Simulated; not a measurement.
# Cu (Fm-3m): relaxation of cell and ions from a Python script

What cell does Cu (Fm-3m) relax to? Wanted for Cu (Fm-3m): a relaxation of cell and ions.

Program: the Python package of the program. Level of theory: DFT PBEsol, plane waves, PAW. These are calculated values, not measurements.

**1. The system**

It takes space group Fm-3m (No. 225, cubic). Conventional cell: a = 3.615 Å, b = 3.615 Å, c = 3.615 Å, α = 90.00°, β = 90.00°, γ = 90.00°. Around Cu (site symmetry m-3m) lie 12 Cu at 2.56 Å.

cu.extxyz, read by the script:

```xyz
1
Lattice="0.0 1.8075 1.8075 1.8075 0.0 1.8075 1.8075 1.8075 0.0" Properties=species:S:1:pos:R:3 pbc="T T T"
Cu    0.00000000    0.00000000    0.00000000
```

**2. The script**

vcrelax_cu.py reads:

```python
"""Variable-cell relaxation of Cu."""

from pathlib import Path
import warnings

import dft as az
from ase import Atoms
from ase.io.cube import read_cube_data
from ase.neighborlist import neighbor_list
from ase.units import Bohr
import numpy as np

def edges_and_angles(cell):
    cell = np.asarray(cell)
    a, b, c = np.linalg.norm(cell, axis=1)
    cosines = cell[1] @ cell[2] / (b * c), cell[0] @ cell[2] / (a * c), cell[0] @ cell[1] / (a * b)
    return (a, b, c, *np.degrees(np.arccos(cosines)))


def main() -> None:
    warnings.simplefilter("ignore", az.DeckWarning)

    cell = az.Crystal.from_extxyz("cu.extxyz")

    # only the volume may change
    setup = (
        cell.calculation()
        .functional("PBEsol")
        .kpoints(14, 14, 14)
        .occupations("fermi_dirac")
        .relax(force_tolerance=0.03, fix_cell=["shape"], stress_tolerance=0.05)
        .density()
        .output_files(volumetric_format=["cube", "npy"])
    )
    steps = []


    def follow(event):
        if event["event"] != "relax_step":
            return
        row = event["data"]
        steps.append(row)
        print(f"step {row['step']:3d}  E = {row['lagrangian_ev']:.5f} eV  largest force component = {row['allowed_force_max_ev_ang']:.4f} eV/A  P = {row['pressure_gpa']:.3f} GPa")


    result = setup.session().plan(threads=1).execute(on_event=follow)
    r = result.report

    first, last = steps[0], steps[-1]
    symbols = [site.symbol for site in result.lattice.sites]
    print(f"energy gained {first['lagrangian_ev'] - last['lagrangian_ev']:.4f} eV in {len(steps) - 1} steps")
    for label, vectors in (("before", first["cell_ang"]), ("after", result.lattice.cell_ang)):
        print(label, "a b c (A) {:.4f} {:.4f} {:.4f}  angles {:.2f} {:.2f} {:.2f}".format(*edges_and_angles(vectors)), f" V = {abs(np.linalg.det(vectors)):.3f} A^3")
    print("final stress xx yy zz (GPa, compression positive):", np.round(np.diag(r["stress_gpa"]), 3) + 0.0)

    print("relaxed fractional positions")
    for site in result.lattice.sites:
        print(f"  {site.symbol:2s}", " ".join(f"{v % 1:8.5f}" for v in np.round(site.position_frac, 5)))

    change = np.array(last["positions_ang"]) @ np.linalg.inv(last["cell_ang"]) - np.array(first["positions_ang"]) @ np.linalg.inv(first["cell_ang"])
    moved = np.linalg.norm(change @ np.array(last["cell_ang"]), axis=1)
    print("displacement within the cell, strain taken out (A):", " ".join(f"{s}:{d:.3f}" for s, d in zip(symbols, moved)))

    final = Atoms(symbols, positions=last["positions_ang"], cell=result.lattice.cell_ang, pbc=True)
    i, j, d = neighbor_list("ijd", final, 4.5)
    print("neighbours within 1.1 times the shortest distance of each atom (A)")
    for atom in range(len(final)):
        near = [m for m in np.argsort(d) if i[m] == atom]
        shell = [m for m in near if d[m] < 1.1 * d[near[0]]]
        print(f"{symbols[atom]}{atom} ({len(shell)}):", ", ".join(f"{symbols[j[m]]} {d[m]:.3f}" for m in shell))

    print("atom   start x y z (A)              end x y z (A)")
    for symbol, a, b in zip(symbols, first["positions_ang"], last["positions_ang"]):
        print(f"{symbol:3s}", " ".join(f"{v:8.4f}" for v in a), "  ", " ".join(f"{v:8.4f}" for v in b))

    n_atoms = len(r["lattice"]["sites"])
    print("F =", round(r["free_energy_ev"], 4), "eV for", n_atoms, "atoms")
    print("E(sigma -> 0) =", round(r["energy_sigma0_ev"], 4), "eV, TS =", round(r["entropy_ts_ev"], 5), "eV")
    print("closed by", r["closed_by"], "after", r["n_iterations"], "iterations")

    print(setup.to_yaml())

    # cube files hold the density in electrons per cubic bohr
    folder = Path(result.write_results("cubes"))
    print("\n".join((folder / "rho.cube").read_text().splitlines()[: 6 + 1]))
    values, cube_atoms = read_cube_data(str(folder / "rho.cube"))
    print("electrons from the file:", round(values.mean() * cube_atoms.get_volume() / Bohr ** 3, 3))


if __name__ == "__main__":
    main()
```

**3. Running it**

Started as:

```console
$ python vcrelax_cu.py
```

Standard output:

```text
step   1  E = -6588.76741 eV  largest force component = 0.0000 eV/A  P = -6.409 GPa
step   2  E = -6588.77543 eV  largest force component = 0.0000 eV/A  P = -3.259 GPa
step   3  E = -6588.77802 eV  largest force component = 0.0000 eV/A  P = 0.315 GPa
step   4  E = -6588.77803 eV  largest force component = 0.0000 eV/A  P = 0.004 GPa
step   5  E = -6588.77762 eV  largest force component = 0.0000 eV/A  P = 0.043 GPa
energy gained 0.0102 eV in 4 steps
before a b c (A) 2.5562 2.5562 2.5562  angles 60.00 60.00 60.00  V = 11.810 A^3
after a b c (A) 2.5202 2.5202 2.5202  angles 60.00 60.00 60.00  V = 11.318 A^3
final stress xx yy zz (GPa, compression positive): [0.043 0.043 0.043]
relaxed fractional positions
  Cu  0.00000  0.00000  0.00000
displacement within the cell, strain taken out (A): Cu:0.000
neighbours within 1.1 times the shortest distance of each atom (A)
Cu0 (12): Cu 2.520, Cu 2.520, Cu 2.520, Cu 2.520, Cu 2.520, Cu 2.520, Cu 2.520, Cu 2.520, Cu 2.520, Cu 2.520, Cu 2.520, Cu 2.520
atom   start x y z (A)              end x y z (A)
Cu    0.0000   0.0000   0.0000      0.0000   0.0000   0.0000
F = -6588.7776 eV for 1 atoms
E(sigma -> 0) = -6588.7725 eV, TS = 0.0102 eV
closed by deck_thresholds after 6 iterations
crystal:
  lattice:
    - [0.0, 1.8075, 1.8075]
    - [1.8075, 0.0, 1.8075]
    - [1.8075, 1.8075, 0.0]
  atoms:
    - { symbol: Cu, position: [0.0, 0.0, 0.0] }
kpoints:
  mp_grid:
    grid: [14, 14, 14]
hamiltonian:
  xc: pbesol
scf:
  occupations:
    method: fermi_dirac
relax:
  f_tol: 0.03
  cell:
    stress_tol: 0.05
    fix: [shape]
output:
  write_density: true
  volumetric_format: [cube, npy]
dft rho
values in e/bohr^3 (x slowest, z fastest)
    1    0.000000    0.000000    0.000000
   18    0.000000    0.187086    0.187086
   18    0.187086    0.000000    0.187086
   18    0.187086    0.187086    0.000000
   29   29.000000    0.000000    0.000000    0.000000
electrons from the file: 19.0
```

It took 7.1 s on 1 thread of Arm Neoverse V1, shared host; peak memory 0.41 GiB.

**4. The run's own record**

The report of the run holds:

| item | value |
| --- | --- |
| SCF cycles in all | 30 |
| k-points solved | 104 |
| plane waves | 229 |
| bands | 14 |
| valence electrons | 19 |
| free energy (eV) | -6588.77762 |
| Fermi level (eV) | 17.504 |
| pressure (GPa; positive when compressed) | 0.04 |

**5. Path of the relaxation**

Relaxation path:

```csv
step,E - E(step 1) (eV/cell),largest force component (eV/Å),pressure (GPa),volume (Å³)
1,0.0000,0.0000,-6.41,11.81
2,-0.0080,0.0000,-3.26,11.55
3,-0.0106,0.0000,0.31,11.30
4,-0.0106,0.0000,0.00,11.32
5,-0.0102,0.0000,0.04,11.32
```

Step 1 is the start. Step 5 repeats the geometry before it on a plane-wave basis chosen anew for that cell, so its energy need not be comparable with the rows above.

Lengths and angles in the start's conventional setting:

|  | before | after | change |
| --- | --- | --- | --- |
| a (Å) | 3.615 | 3.564 | -1.4 % |
| b (Å) | 3.615 | 3.564 | -1.4 % |
| c (Å) | 3.615 | 3.564 | -1.4 % |
| volume (Å³/atom) | 11.81 | 11.32 | -4.2 % |
| shortest distance (Å) | 2.556 | 2.520 | -1.4 % |
| space group (0.01 Å) | Fm-3m | Fm-3m | same |

The run keeps the 48 symmetry operations of the start, so it could not have lowered the symmetry.

**6. Density on the grid**

Axes a, b and c in the maps are those of this run's conventional cell (a, b, c = 3.564, 3.564, 3.564 Å).

Density in a lattice plane of the grid's cell (edges 3.56 and 3.56 Å, at 0.000 of the third edge), which holds Cu. It is the smooth density of the valence electrons, not physical close to the nuclei.

Values in e/Å³, 12 rows by 12 columns:
```
31.94 15.72  2.60  0.56  0.23  0.19  0.17  0.19  0.23  0.56  2.58 15.82
 4.16  2.60  0.82  0.35  0.25  0.23  0.24  0.23  0.25  0.35  0.80  2.58
 0.74  0.56  0.35  0.30  0.35  0.56  0.74  0.56  0.35  0.30  0.35  0.56
 0.24  0.23  0.25  0.35  0.82  2.60  4.16  2.58  0.80  0.35  0.25  0.23
 0.17  0.19  0.23  0.56  2.60 15.72 31.94 15.82  2.58  0.56  0.23  0.19
 0.16  0.17  0.24  0.74  4.16 31.94 69.94 31.94  4.16  0.74  0.24  0.17
 0.17  0.19  0.23  0.56  2.58 15.82 31.94 15.72  2.60  0.56  0.23  0.19
 0.24  0.23  0.25  0.35  0.80  2.58  4.16  2.60  0.82  0.35  0.25  0.23
 0.74  0.56  0.35  0.30  0.35  0.56  0.74  0.56  0.35  0.30  0.35  0.56
 4.16  2.58  0.80  0.35  0.25  0.23  0.24  0.23  0.25  0.35  0.82  2.60
31.94 15.82  2.58  0.56  0.23  0.19  0.17  0.19  0.23  0.56  2.60 15.72
69.94 31.94  4.16  0.74  0.24  0.17  0.16  0.17  0.24  0.74  4.16 31.94
```
Columns run along the first of these edges and rows up along the second, over one cell in 12 and 12 even steps from the bottom left corner. Atoms in the plane (fractional): Cu at (0.00, 0.00), Cu at (0.50, 0.50).

**7. Summary of results**

| quantity | value |
| --- | --- |
| free energy | -6588.7776 eV |
| moves of the relaxation | 3 |
| energy gained (ahead of the last change of basis) | 10.6 meV/atom |
| last largest force component | 0.0000 eV/Å |
| relaxed conventional cell | a = 3.564 Å, b = 3.564 Å, c = 3.564 Å, α = 90.00°, β = 90.00°, γ = 90.00° |
| space group at the end | Fm-3m |

What this shows: The volume shrank by 4.2 % over 3 moves, and the space group stayed Fm-3m. Reading the output:
- No spin polarisation was allowed.
- Energies along a relaxation are free energies. Rows at an unchanged volume are solved on a plane-wave basis chosen afresh for that cell, so the energy jumps there and such rows are no steps of the walk.
- Edges and angles that the script prints are those of the cell as typed, here a primitive one.
- The fields are valence quantities on the plane-wave grid; their values near the nuclei depend on the potentials.
